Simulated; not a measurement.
# The cluster Rb3H3− (doublet): a spread of methods and bases

How do the results and run time of the cluster Rb3H3− (doublet) respond when the settings are drawn wide?

Method: the settings change from run to run; program: unnamed code, Gaussian basis.

2 further runs of the same task are left out: 2 set aside as unsound or not needed.

## Step 1: The molecule

The structure was relaxed beforehand with PBE0-D4 in a triple-zeta def2 set. Rb takes a core potential in def2 sets; no spin-orbit term is included.

6 atoms, charge -1, spin multiplicity 2.

Atoms are counted from 1 here; the program's logs count them from 0.

Angles: Rb2–Rb1–Rb3 61.5°, Rb2–Rb1–H4 45.6°, Rb3–Rb1–H4 107.2°, Rb1–Rb2–Rb3 72.3°, Rb1–Rb2–H4 45.6°, Rb3–Rb2–H4 118.0°, Rb1–Rb3–Rb2 46.1°, Rb1–H4–Rb2 88.7°.

## Step 2: HSE06/def2-TZVP

Set apart from the defaults: charge 0, multiplicity 1, coordinates scaled by 1.25, a grid of angular degree 47, D4 dispersion.

in.yaml

```yaml
crystal:
  periodic: [false, false, false]
  atoms:
    - {symbol: Rb, position_ang: [-2.498809, 1.035671, 0.174530]}
    - {symbol: Rb, position_ang: [0.949577, -1.694205, 1.662079]}
    - {symbol: Rb, position_ang: [2.754590, 0.969523, -2.997537]}
    - {symbol: H, position_ang: [-2.130573, -1.056633, 2.726130]}
    - {symbol: H, position_ang: [-0.381900, -1.435425, -2.143494]}
    - {symbol: H, position_ang: [1.307102, 2.181070, 0.578293]}
basis:
  gaussian: {orbitals: def2-TZVP, final_grid: {core_spheres: 20, valence_spheres: 16, degree: 47}}
hamiltonian: {xc: {name: HSE06}, dispersion: d4}
scf: {omitted_lower_state_checks: [starts]}
```

Run with:

```sh
> dft run in.yaml --threads 4 --pin off --events-out ev --progress --plain --max-ram 3916MiB
```

Output:

```text
Functional definition: HSE06
  name "HSE06"
  cite "Heyd, Scuseria & Ernzerhof, J. Chem. Phys. 118, 8207 (2003) doi:10.1063/1.1564060"
  cite "Krukau, Vydrov, Izmaylov & Scuseria, J. Chem. Phys. 125, 224106 (2006) doi:10.1063/1.2404663"
  cite "Heyd & Scuseria, J. Chem. Phys. 120, 7274 (2004) doi:10.1063/1.1668634"
  cite "Ernzerhof & Perdew, J. Chem. Phys. 109, 3313 (1998) doi:10.1063/1.476928"
  cite "Perdew, Burke & Ernzerhof, Phys. Rev. Lett. 77, 3865 (1996) doi:10.1103/PhysRevLett.77.3865"
  parent pbe
  parameter a = 0.25
  parameter omega = 0.11/bohr
  # The whole range is PBE's own exchange, as in plane waves. The composition of these papers is wPBEh.
  exchange = pbe_x - a*pbe_x_sr(omega) + a*exact_x_sr(omega)
  correlation = pbe_c
these checks for a lower state are left out or cut short: starts
1104 factors; their error is unknown
294 factors; integrals over basis functions are off by at most 1.5e-5 eV
mean field evaluation 1: about -2007.2962 eV, gradient 2.4e1 eV
mean field evaluation 2: about -1975.3131 eV, gradient 3.8e1 eV
mean field evaluation 4: about -2010.7742 eV, gradient 7.6e0 eV
mean field evaluation 8: about -2011.3085 eV, gradient 1.6e-1 eV
mean field -2011.30881251 eV, -73.9142355457 hartree, gradient 6.8e-5 eV, S^2 0.000000; 0 other end points of the search recorded, 0 dependent functions left out
reference -2011.30888607 eV, -73.9142382489 hartree; 15, 15 occupied and 102, 102 virtual orbitals, 1104 factors
Total energy: -2011.76310377 eV, -73.9309304417 hartree
Checks for a lower state left out: starts
```

It took 2.4 s on 4 threads of Arm Neoverse V2, shared host.

## Step 3: wB97M-V/def2-TZVPD

Set apart from the defaults: a point charge of 0.50 e beside it.

in.yaml

```yaml
crystal:
  periodic: [false, false, false]
  atoms:
    - {symbol: Rb, position_ang: [-1.999047, 0.828537, 0.139624]}
    - {symbol: Rb, position_ang: [0.759661, -1.355364, 1.329663]}
    - {symbol: Rb, position_ang: [2.203672, 0.775618, -2.398029]}
    - {symbol: H, position_ang: [-1.704458, -0.845307, 2.180904]}
    - {symbol: H, position_ang: [-0.305520, -1.148340, -1.714795]}
    - {symbol: H, position_ang: [1.045682, 1.744856, 0.462634]}
basis:
  gaussian: {orbitals: def2-TZVPD, point_charges: [{charge: 0.50, position_ang: [7.040, -0.714, 0.522]}]}
total_charge: -1
magnetization: {spin_polarized: true, initial_magnetization: 1}
hamiltonian: {xc: {name: wB97M-V}}
scf: {omitted_lower_state_checks: [starts]}
output: {forces: true}
```

The command is unchanged.

Output, shortened:

```text
Functional definition: wB97M-V
  name "wB97M-V"
  cite "Mardirossian & Head-Gordon, J. Chem. Phys. 144, 214110 (2016) doi:10.1063/1.4952647"
  cite "Becke, J. Chem. Phys. 107, 8554 (1997) doi:10.1063/1.475007"
  cite "Vydrov & Van Voorhis, J. Chem. Phys. 133, 244103 (2010) doi:10.1063/1.3521275"
  # Of w^i u^j: cxij and so on, Table III.
[...]
  gx(w, u) = 1 - cx + cx01*u + cx10*w
  gss(w, u) = css00 + css04*u^4 + css10*w + css20*w^2 + css43*w^4*u^3
  gos(w, u) = cos00 + cos10*w + (cos20 + cos21*u)*w^2 + (cos60 + cos61*u)*w^6
[...]
      + integral(e_c_pw_mod_opposite_spin*gos(b97_w_opposite, b97_u_opposite)) + vv10(b, c)
[...]
1125 factors; their error is unknown
621 factors; integrals over basis functions are off by at most 3.0e-5 eV
[...]
mean field -2010.66940816 eV, -73.8907378692 hartree, gradient 2.7e-5 eV, S^2 0.751271; 0 other end points of the search recorded, 0 dependent functions left out
[...]
reference -2010.66930804 eV, -73.8907341899 hartree; 16, 15 occupied and 110, 111 virtual orbitals, 1125 factors
Total energy: -2010.66930804 eV, -73.8907341899 hartree
Atom 0 at    -1.999047     0.828537     0.139624 Å, force     0.347782    -0.079285    -0.124510 eV/Å
Atom 1 at     0.759661    -1.355364     1.329663 Å, force     0.021386     0.215676    -0.254937 eV/Å
Atom 2 at     2.203672     0.775618    -2.398029 Å, force    -0.206457    -0.200077     0.584102 eV/Å
Atom 3 at    -1.704458    -0.845307     2.180904 Å, force    -0.050204    -0.020122     0.056781 eV/Å
Atom 4 at    -0.305520    -1.148340    -1.714795 Å, force     0.196246     0.294480     0.142139 eV/Å
Atom 5 at     1.045682     1.744856     0.462634 Å, force    -0.080168    -0.266389    -0.268361 eV/Å
Dipole moment:    -2.965049     0.761113    -0.713874 e Å
Checks for a lower state left out: starts
```

It took 23 s on 4 threads of Arm Neoverse V2, shared host; peak memory 0.96 GiB.

Largest force 0.651 eV/Å, ⟨S²⟩ 0.751.

## Step 4: B3LYP5/def2-SVP

Set apart from the defaults: the search for lower states set to full.

in.yaml, as its differences from that of step 3:

```diff
@@ -10,7 +10,7 @@
 basis:
-  gaussian: {orbitals: def2-TZVPD, point_charges: [{charge: 0.50, position_ang: [7.040, -0.714, 0.522]}]}
+  gaussian: {orbitals: def2-SVP}
 total_charge: -1
 magnetization: {spin_polarized: true, initial_magnetization: 1}
-hamiltonian: {xc: {name: wB97M-V}}
-scf: {omitted_lower_state_checks: [starts]}
+hamiltonian: {xc: {name: B3LYP5}}
+scf: {lower_state_search: full}
 output: {forces: true}
```

Launched as before.

Output, shortened:

```text
Functional definition: B3LYP5
  name "B3LYP5"
  cite "Stephens, Devlin, Chabalowski & Frisch, J. Phys. Chem. 98, 11623 (1994) doi:10.1021/j100096a001"
  cite "Becke, Phys. Rev. A 38, 3098 (1988) doi:10.1103/PhysRevA.38.3098"
  cite "Lee, Yang & Parr, Phys. Rev. B 37, 785 (1988) doi:10.1103/PhysRevB.37.785"
  cite "Vosko, Wilk & Nusair, Can. J. Phys. 58, 1200 (1980) doi:10.1139/p80-159"
[...]
840 factors; integrals over basis functions are off by at most 5.3e-4 eV
[...]
mean field -2012.66846120 eV, -73.9642017135 hartree, gradient 1.6e-6 eV, S^2 0.750529; 15 other end points of the search recorded, 0 dependent functions left out
[...]
reference -2012.66867638 eV, -73.9642096211 hartree; 16, 15 occupied and 71, 72 virtual orbitals, 840 factors
Total energy: -2012.66867638 eV, -73.9642096211 hartree
Atom 0 at    -1.999047     0.828537     0.139624 Å, force     0.381386    -0.054094    -0.164865 eV/Å
Atom 1 at     0.759661    -1.355364     1.329663 Å, force    -0.002683     0.216350    -0.285860 eV/Å
Atom 2 at     2.203672     0.775618    -2.398029 Å, force    -0.239117    -0.065283     0.235094 eV/Å
Atom 3 at    -1.704458    -0.845307     2.180904 Å, force    -0.072807    -0.040040     0.098422 eV/Å
Atom 4 at    -0.305520    -1.148340    -1.714795 Å, force     0.079903     0.214124     0.241165 eV/Å
Atom 5 at     1.045682     1.744856     0.462634 Å, force    -0.146683    -0.271057    -0.123957 eV/Å
Dipole moment:    -1.487184    -0.192688     1.179174 e Å
```

Run time: 18 s. Hardware: 4 threads of Arm Neoverse V2, shared host.

Largest force 0.419 eV/Å, ⟨S²⟩ 0.751.

## Step 5: B3LYP5/def2-mTZVPP

This run has atoms shaken by 0.15 Å, finite nuclei.

in.yaml

```yaml
crystal:
  periodic: [false, false, false]
  atoms:
    - {symbol: Rb, position_ang: [-1.997697, 0.715999, 0.138189]}
    - {symbol: Rb, position_ang: [0.820230, -1.460631, 1.052541]}
    - {symbol: Rb, position_ang: [2.214415, 0.709428, -2.473467]}
    - {symbol: H, position_ang: [-1.875340, -1.062007, 2.030789]}
    - {symbol: H, position_ang: [-0.368602, -1.122814, -1.582443]}
    - {symbol: H, position_ang: [1.152067, 1.866630, 0.512110]}
basis:
  gaussian: {orbitals: def2-mTZVPP, nuclear_model: gaussian}
total_charge: -1
magnetization: {spin_polarized: true, initial_magnetization: 1}
hamiltonian: {xc: {name: B3LYP5}}
scf: {omitted_lower_state_checks: [starts]}
output: {forces: true}
```

Same command.

Output, shortened:

```text
Functional definition: B3LYP5
  name "B3LYP5"
  cite "Stephens, Devlin, Chabalowski & Frisch, J. Phys. Chem. 98, 11623 (1994) doi:10.1021/j100096a001"
  cite "Becke, Phys. Rev. A 38, 3098 (1988) doi:10.1103/PhysRevA.38.3098"
  cite "Lee, Yang & Parr, Phys. Rev. B 37, 785 (1988) doi:10.1103/PhysRevB.37.785"
  cite "Vosko, Wilk & Nusair, Can. J. Phys. 58, 1200 (1980) doi:10.1139/p80-159"
[...]
1167 factors; integrals over basis functions are off by at most 3.4e-4 eV
[...]
mean field -2012.70485221 eV, -73.9655390584 hartree, gradient 1.1e-5 eV, S^2 0.750602; 0 other end points of the search recorded, 0 dependent functions left out
[...]
reference -2012.70510941 eV, -73.9655485102 hartree; 16, 15 occupied and 98, 99 virtual orbitals, 1167 factors
Total energy: -2012.70510941 eV, -73.9655485102 hartree
Atom 0 at    -1.997697     0.715999     0.138189 Å, force     0.296308     0.051227    -0.178762 eV/Å
Atom 1 at     0.820230    -1.460631     1.052541 Å, force    -0.214377     0.224939    -0.096418 eV/Å
Atom 2 at     2.214415     0.709428    -2.473467 Å, force    -0.241264    -0.012504     0.259949 eV/Å
Atom 3 at    -1.875340    -1.062007     2.030789 Å, force     0.159739    -0.084611     0.097407 eV/Å
Atom 4 at    -0.368602    -1.122814    -1.582443 Å, force     0.157732     0.193787     0.112084 eV/Å
Atom 5 at     1.152067     1.866630     0.512110 Å, force    -0.158138    -0.372837    -0.194259 eV/Å
Dipole moment:    -1.318307    -0.171724     0.825060 e Å
Checks for a lower state left out: starts
```

It took 4.1 s on 4 threads of Arm Neoverse V2, shared host.

Largest force 0.449 eV/Å, ⟨S²⟩ 0.751.

## Step 6: All runs side by side

```tsv
level	charge	multiplicity	geometry	functions	energy (eV)	time
HSE06/def2-TZVP	0	1	scaled	117	-2011.763	2.4 s
wB97M-V/def2-TZVPD	-1	2	relaxed, point charge	126	-2010.669	23 s
B3LYP5/def2-SVP	-1	2	relaxed	87	-2012.669	18 s
B3LYP5/def2-mTZVPP	-1	2	shaken	114	-2012.705	4.1 s
```

## Step 7: Summary of results

| quantity | value |
| --- | --- |
| runs | 4 |
| quickest | HSE06/def2-TZVP, 2.4 s |
| slowest | wB97M-V/def2-TZVPD, 23 s |

The runs differ in state or geometry as well as level, so their energies can't be set against each other. Run time spans a factor of 10, from HSE06/def2-TZVP to wB97M-V/def2-TZVPD. The jobs differ in tasks and options as well as level. 
